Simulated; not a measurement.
# Na2C3: a trial structure relaxed, part 2 of 2

Where does this trial cell of Na2C3 go when cell and atoms are let free?

DFT PBE, scalar-relativistic, plane waves, PAW. The steps go on from the part before.

## (4) Relaxation on the finer mesh

The end of the coarse run is made exact in the group found at a tolerance of 0.06 Å and reduced to its primitive cell.

input.yaml

```yaml
crystal:
  lattice:
    - [3.8243037001, 2.2079627707, 1.4829472443]
    - [-3.8243037001, 2.2079627707, 1.4829472443]
    - [0.0, -4.4159255415, 1.4829472443]
  atoms:
    - { symbol: Na, position: [0.7393516062, 0.7393516062, 0.7393516062] }
    - { symbol: Na, position: [0.2606483938, 0.2606483938, 0.2606483938] }
    - { symbol: C, position: [0.0, 0.5, 0.0] }
    - { symbol: C, position: [0.0, 0.0, 0.5] }
    - { symbol: C, position: [0.5, 0.0, 0.0] }
basis:
  ecutwfc: 420
kpoints:
  mp_grid: { grid: [12, 12, 12] }
hamiltonian:
  xc: pbe
scf:
  occupations: { method: gaussian, width: 0.1 }
output:
  forces: true
  stress: true
  eigenvalues: true
  write_density: true
  write_potential: true
  elf: true
  volumetric_format: npy
relax:
  adjacent_minimum: "off"
  f_tol: 0.01
  max_steps: 80
  cell: { stress_tol: 0.05 }
```

Started as:

```bash
$ dft run input.yaml --threads 1 --pin off --max-ram 2048MiB --backend cpu --events-out ev --progress --plain --runs-dir out
```

The program printed:

```text
Warning: RAYON_NUM_THREADS=1 ignored (pool sized by the plan → 1); use --threads N
Engine: dft, aarch64-unknown-linux-gnu
Pseudopotentials: kind: paw
Pseudopotential: Na, paw, valence charge 9, recommended cutoff 420 eV (normal), Na.paw
Pseudopotential: C, paw, valence charge 4, recommended cutoff 420 eV (normal), C.paw
Functional definition: PBE
  parameter kappa = 0.804
  parameter beta = 0.06672455060314922
  exchange = pbe_x(kappa = kappa, mu = beta*pi^2/3)
  correlation = pbe_c(beta = beta)
Crystal: 5 atoms, lattice volume = 75.131 Å³
Basis set: ecut = 420 eV, 1475 PW (Γ), exchange–correlation on 64×64×64 points (8 copies of the dense FFT grid, shifted against one another)
Bands: 20, of which v1, the nominal top of the filled ones, is band 15 counted from 1 (14 counted from 0)
Symmetry: 12 space group operations
Space group: R-3m (ITA 166), of the structure as read, at distance tolerance 4.2e-5 Å
k-points: 189 of 1728
Non-local potential: Na, projectors of the file, l = 0: 3, l = 1: 2, l = 2: 1
Non-local potential: C, projectors of the file, l = 0: 2, l = 1: 2, l = 2: 1
PAW form: soft (Blöchl's): semilocal exchange-correlation on the pseudo side does not see the compensation charge
PAW one-centre angular grid: Na, 110 points (default); XC on 64 Gauss nodes
PAW one-centre angular grid: C, 110 points (default); XC on 64 Gauss nodes
Initial density: superposition of atomic densities (neutral atoms: chi_scale 0, normalization atom), corrected by the library's trained network
Initial wavefunctions: pseudopotential atomic-orbital guess
Functional: x = pbe(κ = 0.804, μ = 0.2195149727645171), c = pbe(β = 0.06672455060314922)
SCF iter   1: F=—  HF=-3708.642836 eV  |F-HF|=—  |Δ(HF+E_count)|=         —  Δρ=6.92e-3  dr2=2.69e-2  ethr=1.77e-3  ⟨swp⟩=5.1  Hψ=14951  notcnv=0
preconditioner: auto → Kerker (q_TF=auto, 2.341 Å⁻¹)  [metal: Δε(μ)=0.005 eV  Ē_g=5.932 eV  σ=0.100 eV  W_gap=0.03  n_scr=12 (ndim 8)  ℏωp=16.0 eV  f_vac=0.005  D(μ)=5.35/eV (n_scr^D=54)]
SCF iter   2: F=—  HF=-3708.640204 eV  |F-HF|=—  |Δ(HF+E_count)|=   2.63e-3  Δρ=3.71e-3  dr2=1.06e-2  ethr=8.96e-5  ⟨swp⟩=1.2  Hψ=5520  notcnv=0
SCF iter   3: F=—  HF=-3708.640723 eV  |F-HF|=—  |Δ(HF+E_count)|=   5.19e-4  Δρ=9.33e-4  dr2=1.22e-3  ethr=3.52e-5  ⟨swp⟩=2.8  Hψ=6145  notcnv=0
SCF iter   4: F=—  HF=-3708.640712 eV  |F-HF|=—  |Δ(HF+E_count)|=   1.13e-5  Δρ=4.70e-4  dr2=1.47e-4  ethr=4.08e-6  ⟨swp⟩=2.0  Hψ=6088  notcnv=0
SCF iter   5: F=—  HF=-3708.640648 eV  |F-HF|=—  |Δ(HF+E_count)|=   6.37e-5  Δρ=1.21e-4  dr2=1.31e-5  ethr=4.91e-7  ⟨swp⟩=2.2  Hψ=6056  notcnv=0
SCF iter   6: F=—  HF=-3708.640676 eV  |F-HF|=—  |Δ(HF+E_count)|=   2.81e-5  Δρ=3.88e-5  dr2=1.40e-6  ethr=4.37e-8  ⟨swp⟩=2.9  Hψ=6223  notcnv=0
SCF iter   7: F=-3708.640677 eV  HF=-3708.640676 eV  |F-HF|=2.34e-8  |Δ(HF+E_count)|=   3.70e-7  Δρ=9.72e-6  dr2=7.86e-8  ethr=3.33e-10  ⟨swp⟩=6.1  Hψ=23598  notcnv=0
SCF 1 converged in 7 iterations: F = -3708.640677 eV  dr2 = 7.86e-8
relax step   1: F+E_penalty+E_count = -3708.64067650 eV  Δ(F+E_penalty+E_count) = +0.000e0 eV  max|allowed force component| = 7.045e-3 eV/Å  Δτ_max = 0.0000 Å  P = +0.222 GPa  Ω = 75.131 Å³  (7 SCF iters, dr2 threshold 1.00e-7 eV, accepted)
Crystal: 5 atoms, lattice volume = 75.309 Å³
Initial density: handed on by an earlier stage of this run
Initial wavefunctions: those handed on with the density
iter 1 solved again at ethr=2.51e-8 eV; its pass at ethr=3.10e-3 eV (dr2=7.54e-6 eV) is discarded
SCF iter   1: F=—  HF=-3708.640705 eV  |F-HF|=—  |Δ(HF+E_count)|=         —  Δρ=9.55e-5  dr2=5.36e-6  ethr=2.51e-8  ⟨swp⟩=2.0  Hψ=18644  notcnv=0
preconditioner: auto → Kerker (q_TF=auto, 2.340 Å⁻¹)  [metal: Δε(μ)=0.001 eV  Ē_g=5.936 eV  σ=0.100 eV  W_gap=0.00  n_scr=12 (ndim 8)  ℏωp=16.0 eV  f_vac=0.000  D(μ)=5.27/eV (n_scr^D=54)]
SCF iter   2: F=—  HF=-3708.640727 eV  |F-HF|=—  |Δ(HF+E_count)|=   2.13e-5  Δρ=5.30e-5  dr2=1.95e-6  ethr=1.79e-8  ⟨swp⟩=2.0  Hψ=6062  notcnv=0
iter 3 did not close the SCF: its close was put off for the readings that it lacked (scf_convergence_deferred on its scf_iter line)
SCF iter   3: F=-3708.640726 eV  HF=-3708.640726 eV  |F-HF|=1.78e-8  |Δ(HF+E_count)|=   1.97e-7  Δρ=1.28e-5  dr2=2.18e-7  ethr=6.49e-9  ⟨swp⟩=2.8  Hψ=5153  notcnv=0
iter 4 did not close the SCF: its close was put off for the readings that it lacked (scf_convergence_deferred on its scf_iter line)
SCF iter   4: F=-3708.640726 eV  HF=-3708.640726 eV  |F-HF|=8.76e-9  |Δ(HF+E_count)|=   5.20e-8  Δρ=5.26e-6  dr2=3.10e-8  ethr=7.27e-10  ⟨swp⟩=2.6  Hψ=6608  notcnv=0
iter 5 did not close the SCF: its close was put off for the readings that it lacked (scf_convergence_deferred on its scf_iter line)
SCF iter   5: F=-3708.640726 eV  HF=-3708.640726 eV  |F-HF|=6.13e-10  |Δ(HF+E_count)|=   1.37e-8  Δρ=1.28e-6  dr2=1.30e-9  ethr=1.03e-10  ⟨swp⟩=2.0  Hψ=5145  notcnv=0
SCF iter   6: F=-3708.640726 eV  HF=-3708.640726 eV  |F-HF|=3.32e-11  |Δ(HF+E_count)|=  8.32e-10  Δρ=2.36e-7  dr2=4.44e-11  ethr=4.34e-12  ⟨swp⟩=4.0  Hψ=18773  notcnv=0
SCF 2 converged in 6 iterations: F = -3708.640726 eV  dr2 = 4.44e-11
relax step   2: F+E_penalty+E_count = -3708.64072649 eV  Δ(F+E_penalty+E_count) = -4.999e-5 eV  max|allowed force component| = 1.323e-2 eV/Å  Δτ_max = 0.0002 Å  P = +0.098 GPa  Ω = 75.309 Å³  energy of the carried Pulay correction = -1.916e-4 eV  (6 SCF iters, dr2 threshold 2.34e-7 eV, accepted)
Crystal: 5 atoms, lattice volume = 75.452 Å³
iter 1 solved again at ethr=2.00e-8 eV; its pass at ethr=3.10e-3 eV (dr2=6.00e-6 eV) is discarded
SCF iter   1: F=—  HF=-3708.640620 eV  |F-HF|=—  |Δ(HF+E_count)|=         —  Δρ=9.34e-5  dr2=4.79e-6  ethr=2.00e-8  ⟨swp⟩=2.0  Hψ=18644  notcnv=0
preconditioner: auto → Kerker (q_TF=auto, 2.340 Å⁻¹)  [metal: Δε(μ)=0.000 eV  Ē_g=5.929 eV  σ=0.100 eV  W_gap=0.00  n_scr=12 (ndim 8)  ℏωp=16.0 eV  f_vac=0.000  D(μ)=5.26/eV (n_scr^D=54)]
SCF iter   2: F=—  HF=-3708.640641 eV  |F-HF|=—  |Δ(HF+E_count)|=   2.10e-5  Δρ=5.06e-5  dr2=1.70e-6  ethr=1.60e-8  ⟨swp⟩=1.9  Hψ=5208  notcnv=0
SCF iter   3: F=—  HF=-3708.640640 eV  |F-HF|=—  |Δ(HF+E_count)|=   5.11e-7  Δρ=1.06e-5  dr2=1.48e-7  ethr=5.67e-9  ⟨swp⟩=2.8  Hψ=6418  notcnv=0
iter 4 did not close the SCF: its close was put off for the readings that it lacked (scf_convergence_deferred on its scf_iter line)
SCF iter   4: F=-3708.640640 eV  HF=-3708.640640 eV  |F-HF|=2.93e-9  |Δ(HF+E_count)|=   1.73e-8  Δρ=4.66e-6  dr2=2.21e-8  ethr=4.93e-10  ⟨swp⟩=2.0  Hψ=6022  notcnv=0
iter 5 did not close the SCF: its close was put off for the readings that it lacked (scf_convergence_deferred on its scf_iter line)
SCF iter   5: F=-3708.640640 eV  HF=-3708.640640 eV  |F-HF|=5.57e-10  |Δ(HF+E_count)|=   5.12e-9  Δρ=1.08e-6  dr2=1.11e-9  ethr=7.35e-11  ⟨swp⟩=2.7  Hψ=6375  notcnv=0
SCF iter   6: F=-3708.640640 eV  HF=-3708.640640 eV  |F-HF|=2.46e-11  |Δ(HF+E_count)|=  7.61e-10  Δρ=2.42e-7  dr2=7.02e-11  ethr=3.70e-12  ⟨swp⟩=4.0  Hψ=18537  notcnv=0
SCF 3 converged in 6 iterations: F = -3708.640640 eV  dr2 = 7.02e-11
relax step   3: F+E_penalty+E_count = -3708.64064049 eV  Δ(F+E_penalty+E_count) = +8.600e-5 eV  max|allowed force component| = 1.180e-2 eV/Å  Δτ_max = 0.0006 Å  P = +0.005 GPa  Ω = 75.452 Å³  energy of the carried Pulay correction = -3.442e-4 eV  (6 SCF iters, dr2 threshold 3.86e-8 eV, accepted)
Crystal: 5 atoms, lattice volume = 75.456 Å³
iter 1 solved again at ethr=6.67e-8 eV; its pass at ethr=3.10e-3 eV (dr2=2.00e-5 eV) is discarded
SCF iter   1: F=—  HF=-3708.640623 eV  |F-HF|=—  |Δ(HF+E_count)|=         —  Δρ=1.76e-4  dr2=2.07e-5  ethr=6.67e-8  ⟨swp⟩=1.5  Hψ=15536  notcnv=0
preconditioner: auto → Kerker (q_TF=auto, 2.340 Å⁻¹)  [metal: Δε(μ)=0.001 eV  Ē_g=5.926 eV  σ=0.100 eV  W_gap=0.01  n_scr=12 (ndim 8)  ℏωp=16.0 eV  f_vac=0.000  D(μ)=5.26/eV (n_scr^D=54)]
SCF iter   2: F=—  HF=-3708.640641 eV  |F-HF|=—  |Δ(HF+E_count)|=   1.83e-5  Δρ=9.91e-5  dr2=8.49e-6  ethr=6.67e-8  ⟨swp⟩=1.0  Hψ=3780  notcnv=0
SCF iter   3: F=—  HF=-3708.640637 eV  |F-HF|=—  |Δ(HF+E_count)|=   4.47e-6  Δρ=2.03e-5  dr2=2.84e-7  ethr=2.83e-8  ⟨swp⟩=2.2  Hψ=6096  notcnv=0
SCF iter   4: F=—  HF=-3708.640637 eV  |F-HF|=—  |Δ(HF+E_count)|=   1.11e-8  Δρ=3.94e-6  dr2=2.49e-8  ethr=9.47e-10  ⟨swp⟩=1.0  Hψ=3796  notcnv=0
iter 5 did not close the SCF: its close was put off for the readings that it lacked (scf_convergence_deferred on its scf_iter line)
SCF iter   5: F=-3708.640637 eV  HF=-3708.640637 eV  |F-HF|=8.77e-10  |Δ(HF+E_count)|=  3.92e-10  Δρ=1.22e-6  dr2=7.05e-10  ethr=8.30e-11  ⟨swp⟩=2.0  Hψ=6161  notcnv=0
SCF iter   6: F=-3708.640637 eV  HF=-3708.640637 eV  |F-HF|=1.23e-11  |Δ(HF+E_count)|=   1.06e-9  Δρ=4.72e-7  dr2=1.16e-10  ethr=2.35e-12  ⟨swp⟩=4.0  Hψ=17817  notcnv=0
SCF 4 converged in 6 iterations: F = -3708.640637 eV  dr2 = 1.16e-10
relax step   4: F+E_penalty+E_count = -3708.64063691 eV  Δ(F+E_penalty+E_count) = +3.574e-6 eV  max|allowed force component| = 1.127e-2 eV/Å  Δτ_max = 0.0018 Å  P = +0.014 GPa  Ω = 75.456 Å³  energy of the carried Pulay correction = -3.485e-4 eV  (6 SCF iters, dr2 threshold 8.70e-9 eV, accepted)
Crystal: 5 atoms, lattice volume = 75.477 Å³
iter 1 solved again at ethr=1.94e-8 eV; its pass at ethr=3.10e-3 eV (dr2=5.82e-6 eV) is discarded
SCF iter   1: F=—  HF=-3708.640607 eV  |F-HF|=—  |Δ(HF+E_count)|=         —  Δρ=9.38e-5  dr2=5.84e-6  ethr=1.94e-8  ⟨swp⟩=3.0  Hψ=18770  notcnv=0
preconditioner: auto → Kerker (q_TF=auto, 2.339 Å⁻¹)  [metal: Δε(μ)=0.000 eV  Ē_g=5.927 eV  σ=0.100 eV  W_gap=0.00  n_scr=12 (ndim 8)  ℏωp=16.0 eV  f_vac=0.000  D(μ)=5.27/eV (n_scr^D=54)]
SCF iter   2: F=—  HF=-3708.640628 eV  |F-HF|=—  |Δ(HF+E_count)|=   2.08e-5  Δρ=5.09e-5  dr2=2.19e-6  ethr=1.94e-8  ⟨swp⟩=1.0  Hψ=3780  notcnv=0
SCF iter   3: F=—  HF=-3708.640627 eV  |F-HF|=—  |Δ(HF+E_count)|=   9.55e-7  Δρ=1.00e-5  dr2=1.09e-7  ethr=7.31e-9  ⟨swp⟩=2.0  Hψ=5980  notcnv=0
SCF iter   4: F=—  HF=-3708.640627 eV  |F-HF|=—  |Δ(HF+E_count)|=   2.38e-8  Δρ=4.15e-6  dr2=9.11e-9  ethr=3.62e-10  ⟨swp⟩=2.0  Hψ=5168  notcnv=0
iter 5 did not close the SCF: its close was put off for the readings that it lacked (scf_convergence_deferred on its scf_iter line)
SCF iter   5: F=-3708.640627 eV  HF=-3708.640627 eV  |F-HF|=1.02e-9  |Δ(HF+E_count)|=  4.95e-10  Δρ=1.07e-6  dr2=5.35e-10  ethr=3.04e-11  ⟨swp⟩=2.0  Hψ=5480  notcnv=0
SCF iter   6: F=-3708.640627 eV  HF=-3708.640627 eV  |F-HF|=6.64e-11  |Δ(HF+E_count)|=   1.08e-9  Δρ=2.51e-7  dr2=7.65e-11  ethr=1.78e-12  ⟨swp⟩=4.0  Hψ=18770  notcnv=0
SCF 5 converged in 6 iterations: F = -3708.640627 eV  dr2 = 7.65e-11
relax step   5: F+E_penalty+E_count = -3708.64062692 eV  Δ(F+E_penalty+E_count) = +9.992e-6 eV  max|allowed force component| = 2.504e-5 eV/Å  Δτ_max = 0.0009 Å  P = +0.000 GPa  Ω = 75.477 Å³  energy of the carried Pulay correction = -3.694e-4 eV  (6 SCF iters, dr2 threshold 7.94e-9 eV, accepted)
Initial wavefunctions: pseudopotential atomic-orbital guess (no wavefunctions were taken with the density)
iter 1 solved again at ethr=1.37e-7 eV; its pass at ethr=3.10e-3 eV (dr2=4.12e-5 eV) is discarded
SCF iter   1: F=—  HF=-3708.640751 eV  |F-HF|=—  |Δ(HF+E_count)|=         —  Δρ=1.31e-4  dr2=2.98e-7  ethr=1.37e-7  ⟨swp⟩=3.2  Hψ=25581  notcnv=0
SCF iter   2: F=—  HF=-3708.640939 eV  |F-HF|=—  |Δ(HF+E_count)|=   1.88e-4  Δρ=6.61e-5  dr2=7.14e-8  ethr=9.95e-10  ⟨swp⟩=2.1  Hψ=6171  notcnv=0
SCF iter   3: F=—  HF=-3708.640996 eV  |F-HF|=—  |Δ(HF+E_count)|=   5.67e-5  Δρ=2.97e-6  dr2=3.98e-10  ethr=2.38e-10  ⟨swp⟩=2.0  Hψ=6258  notcnv=0
SCF iter   4: F=—  HF=-3708.640996 eV  |F-HF|=—  |Δ(HF+E_count)|=   1.05e-7  Δρ=2.81e-7  dr2=6.98e-11  ethr=1.33e-12  ⟨swp⟩=2.0  Hψ=6622  notcnv=0
iter 5 did not close the SCF: its close was put off for the readings that it lacked (scf_convergence_deferred on its scf_iter line)
SCF iter   5: F=-3708.640996 eV  HF=-3708.640996 eV  |F-HF|=9.09e-13  |Δ(HF+E_count)|=  3.68e-11  Δρ=1.18e-7  dr2=1.58e-11  ethr=1.00e-12  ⟨swp⟩=1.0  Hψ=3780  notcnv=0
iter 6 did not close the SCF: its close was put off for the readings that it lacked (scf_convergence_deferred on its scf_iter line)
SCF iter   6: F=-3708.640996 eV  HF=-3708.640996 eV  |F-HF|=9.09e-13  |Δ(HF+E_count)|=  4.55e-12  Δρ=3.10e-8  dr2=8.45e-13  ethr=1.00e-12  ⟨swp⟩=1.0  Hψ=3780  notcnv=0
iter 7 did not close the SCF: its close was put off for the readings that it lacked (scf_convergence_deferred on its scf_iter line)
SCF iter   7: F=-3708.640996 eV  HF=-3708.640996 eV  |F-HF|=4.55e-13  |Δ(HF+E_count)|=  4.55e-13  Δρ=6.37e-9  dr2=3.63e-14  ethr=1.00e-12  ⟨swp⟩=1.0  Hψ=3780  notcnv=0
iter 8 did not close the SCF: its close was put off for the readings that it lacked (scf_convergence_deferred on its scf_iter line)
SCF iter   8: F=-3708.640996 eV  HF=-3708.640996 eV  |F-HF|=9.09e-13  |Δ(HF+E_count)|=  4.55e-13  Δρ=1.96e-9  dr2=4.00e-15  ethr=1.00e-12  ⟨swp⟩=1.0  Hψ=3780  notcnv=0
SCF iter   9: F=-3708.640996 eV  HF=-3708.640996 eV  |F-HF|=0.00e0  |Δ(HF+E_count)|=  9.09e-13  Δρ=4.76e-10  dr2=2.63e-16  ethr=1.00e-12  ⟨swp⟩=2.0  Hψ=10760  notcnv=0
SCF 6 converged in 9 iterations: F = -3708.640996 eV  dr2 = 2.63e-16
relax step   6: F+E_penalty+E_count = -3708.64099591 eV  Δ(F+E_penalty+E_count) = -3.690e-4 eV  max|allowed force component| = 2.749e-5 eV/Å  Δτ_max = 0.0000 Å  P = +0.007 GPa  Ω = 75.477 Å³  stress off target by 8.06e-3 GPa  SCF on the basis re-selected at this cell (its energy is not comparable with the rows above)  (9 SCF iters)
basis re-selected at this cell: Δ(F+E_penalty+E_count) = -3.690e-4 eV, ΔP = +0.007 GPa vs the last step (what re-selecting the basis moved, of the pressure what is left beyond the Pulay correction that the steps carried, after the strain that the cell walked since its last selection, with what the two solves' SCF thresholds leave and, on support functions, any second-order correction that the steps lacked; it is no measure of the basis error at this ecutwfc). This SCF's stress stands 8.06e-3 GPa from its target on what of the cell is left free (relax.cell.stress_tol is 5.00e-2 GPa) and its largest allowed force component is 2.75e-5 eV/Å (relax.f_tol is 1.00e-2 eV/Å): within both
SCF converged after 9 iterations
Free energy (F): -3708.640996 eV
Harris-Foulkes:  -3708.640996 eV  (|F-HF|=0.00e0)
Internal energy: -3708.614650 eV  (E = F + TS)
E sigma→0 (E₀):  -3708.627823 eV
Entropy (-TS):   -0.026346 eV (-5.269 meV/atom)
Fermi energy:    3.295265 eV
--- Per-component energies (eV) ---
  E_band       = -449.189226
  E_kinetic    = 467.525106
  E_local      = -3033.010482  (includes V_loc(G=0)·N_el)
  E_nonlocal   = 317.523800
  E_hartree    = 1076.472733
  E_xc         = -210.430891
  E_vxc        = -262.973393  (∫ρ·V_xc dr)
  E_paw        = -818.031213  (= ΣΔE_a)
  E_vpaw       = -91.199726  (= ΣTr[D̂ρ^β])
  E_aug_tail   = 0.000001  (compensation charges beyond the density's cutoff)
  E_ewald      = -1508.663705
  E_smearing   = -0.026346  (= −TS)
  E_closure    = 0.000000  (closes the sum)
  Σ components = -3708.640996   (vs F -3708.640996, Δ=0.00e0)
--- Forces (eV/Å), atoms counted from 1 ---
  atom   1  Na    -0.00000000    -0.00000000     0.00002749
  atom   2  Na     0.00000000     0.00000000    -0.00002749
  atom   3  C      0.00000000    -0.00000000     0.00000000
  atom   4  C      0.00000000     0.00000000    -0.00000000
  atom   5  C      0.00000000     0.00000000     0.00000000
  max |Σ_I F_I| component: 2.31e-18 eV/Å
--- Stress (GPa, compression-positive) ---
        0.008056      -0.000000       0.000000
       -0.000000       0.008056       0.000000
        0.000000       0.000000       0.005963
  P = ⅓ Tr σ = 0.0074 GPa (0.074 kbar)
--- Band table (eV; the first three rows and the last of 189) ---
  k-point 0: bands = ["-48.3711", "-48.1065", "-21.0560", "-20.2084", "-20.2084", "-19.9825", "-19.9825", "-19.6684", "-7.2683", "-3.8015", "-3.8015", "1.5195", "1.5195", "1.6806", "3.1416", "3.1416", "3.4101", "6.6486", "6.7682", "6.7682"]
  k-point 1: bands = ["-48.3674", "-48.1104", "-21.0350", "-20.2052", "-20.2050", "-19.9864", "-19.9861", "-19.6916", "-7.2219", "-3.8753", "-3.8266", "1.5160", "1.5991", "1.7432", "3.0802", "3.1800", "3.3289", "6.5435", "6.6664", "6.7475"]
  k-point 2: bands = ["-48.3564", "-48.1219", "-20.9736", "-20.1955", "-20.1948", "-19.9976", "-19.9967", "-19.7592", "-7.0853", "-4.0835", "-3.8929", "1.4712", "1.8242", "1.9561", "2.8541", "3.2007", "3.2925", "6.2158", "6.3810", "6.7384"]
  k-point 188: bands = ["-48.2896", "-48.1906", "-20.5577", "-20.1999", "-20.1284", "-20.1284", "-20.0735", "-20.0735", "-5.6883", "-5.6883", "-3.3330", "0.2969", "0.5919", "0.5919", "3.6068", "3.6068", "4.2554", "6.7624", "6.7624", "6.9756"]
--- Relaxed structure (5 steps of the walk, 5 accepted, 1 SCFs on fresh bases) ---
  F+E_penalty+E_count = -3708.64099591 eV   max|allowed force component| = 2.749e-5 eV/Å   (the final SCF, on the basis selected at the relaxed cell)
  cell:  # Å, volume = 75.4767 Å³
    - [3.832363235588168, 2.212615945682581, 1.4835038847546034]
    - [-3.832363235588168, 2.212615945682581, 1.4835038847546034]
    - [-4.1854451151977284e-19, -4.425231891415181, 1.4835038846800013]
  atoms:
    - { symbol: Na, position: [0.7397432910702239, 0.7397432910702239, 0.7397432910702241] }
    - { symbol: Na, position: [0.26025670892977604, 0.26025670892977604, 0.26025670892977604] }
    - { symbol: C, position: [-8.326672684688674e-17, 0.5, 2.7755575615628914e-17] }
    - { symbol: C, position: [0.0, 0.0, 0.5] }
    - { symbol: C, position: [0.5, -8.326672684688674e-17, 2.7755575615628914e-17] }
```

It took 100 s on 1 thread of Arm Neoverse V1, shared host; peak memory 0.51 GiB.

Step by step:

| step | E - E(step 1) (eV/cell) | largest force component (eV/Å) | pressure (GPa) | volume (Å³) |
| --- | --- | --- | --- | --- |
| 1 | 0.0000 | 0.0070 | 0.22 | 75.13 |
| 2 | 0.0000 | 0.0132 | 0.10 | 75.31 |
| 3 | 0.0000 | 0.0118 | 0.00 | 75.45 |
| 4 | 0.0000 | 0.0113 | 0.01 | 75.46 |
| 5 | 0.0000 | 0.0000 | 0.00 | 75.48 |
| 6 | -0.0003 | 0.0000 | 0.01 | 75.48 |

Step 1 is the start. Step 6 repeats the geometry before it on a plane-wave basis chosen anew for that cell, so its energy need not be comparable with the rows above.

Lengths and angles in the start's conventional setting:

|  | before | after | change |
| --- | --- | --- | --- |
| a (Å) | 7.649 | 7.665 | +0.2 % |
| b (Å) | 7.649 | 7.665 | +0.2 % |
| c (Å) | 4.449 | 4.451 | 0.0 % |
| volume (Å³/atom) | 15.03 | 15.10 | +0.5 % |
| shortest distance (Å) | 2.130 | 2.134 | +0.2 % |
| space group (0.01 Å) | R-3m | R-3m | same |

The run keeps the 12 symmetry operations of the start, so it could not have lowered the symmetry.

Axes a, b and c in the maps are those of this run's conventional cell (a, b, c = 7.665, 7.665, 4.451 Å).

Density in a lattice plane of the grid's cell (edges 7.66 and 4.45 Å, at 0.333 of the third edge), which holds Na and C.

Ten even steps from '0' (0.02 e/Å³) to '9' (18.63 e/Å³):
```
000000000000000000000000
000000000000000000000000
000000000000000000000000
000000000000000353000000
000000000000001696000000
000000000000000232000000
000000000000000000000000
000000000000000000000000
000000000000000000000000
000000000000000242000000
000000000000001696000000
000000000000000353000000
```
Columns run along the first of these edges and rows up along the second, over one cell in 24 and 12 even steps from the bottom left corner. Atoms in the plane (fractional): Na at (0.67, 0.07), Na at (0.67, 0.59), C at (0.17, 0.83).

ELF in the same plane.

Values, 6 rows by 12 columns:
```
0.27 0.75 0.17 0.77 0.28 0.09 0.07 0.01 0.03 0.01 0.07 0.09
0.18 0.63 0.78 0.63 0.18 0.34 0.15 0.42 0.47 0.44 0.14 0.34
0.28 0.12 0.16 0.11 0.28 0.54 0.33 0.31 0.58 0.30 0.30 0.54
0.18 0.07 0.03 0.07 0.18 0.31 0.27 0.03 0.01 0.03 0.26 0.31
0.27 0.12 0.17 0.12 0.29 0.55 0.32 0.30 0.56 0.29 0.33 0.54
0.17 0.63 0.79 0.64 0.19 0.35 0.13 0.43 0.49 0.45 0.16 0.34
```
Columns run along the first of these edges and rows up along the second, over one cell in 12 and 6 even steps from the bottom left corner. Atoms in the plane (fractional): Na at (0.67, 0.07), Na at (0.67, 0.59), C at (0.17, 0.83).

Both are smooth fields of the valence electrons: close to the nuclei they are not physical.

Maxima of ELF outside the ion cores: 0.91 on the C–Na line, 0.8 Å from C; 0.91 in the shell around C, 0.7 Å from C.

## (5) Summary of results

The summary covers parts 1 to 2. Changes of volume or cell count from the first structure of part 1.

```
                              quantity                                                                       value
symmetry at the end (tolerance 0.05 Å)                                                  space group R-3m (No. 166)
                     conventional cell  a = 7.665 Å, b = 7.665 Å, c = 4.451 Å, α = 90.00°, β = 90.00°, γ = 120.00°
                                volume                                                               15.10 Å³/atom
              energy over the elements                                                               +3.41 eV/atom
                       gap on the mesh                                                                none (metal)
```

In words: The space group R-3m (No. 166) is kept, and the volume per atom shrinks by 28.7 % from the first guess. The formation energy is positive, so the separate elements lie lower. No finished test with a distortion of lower symmetry is shown, so the end may be a saddle point.
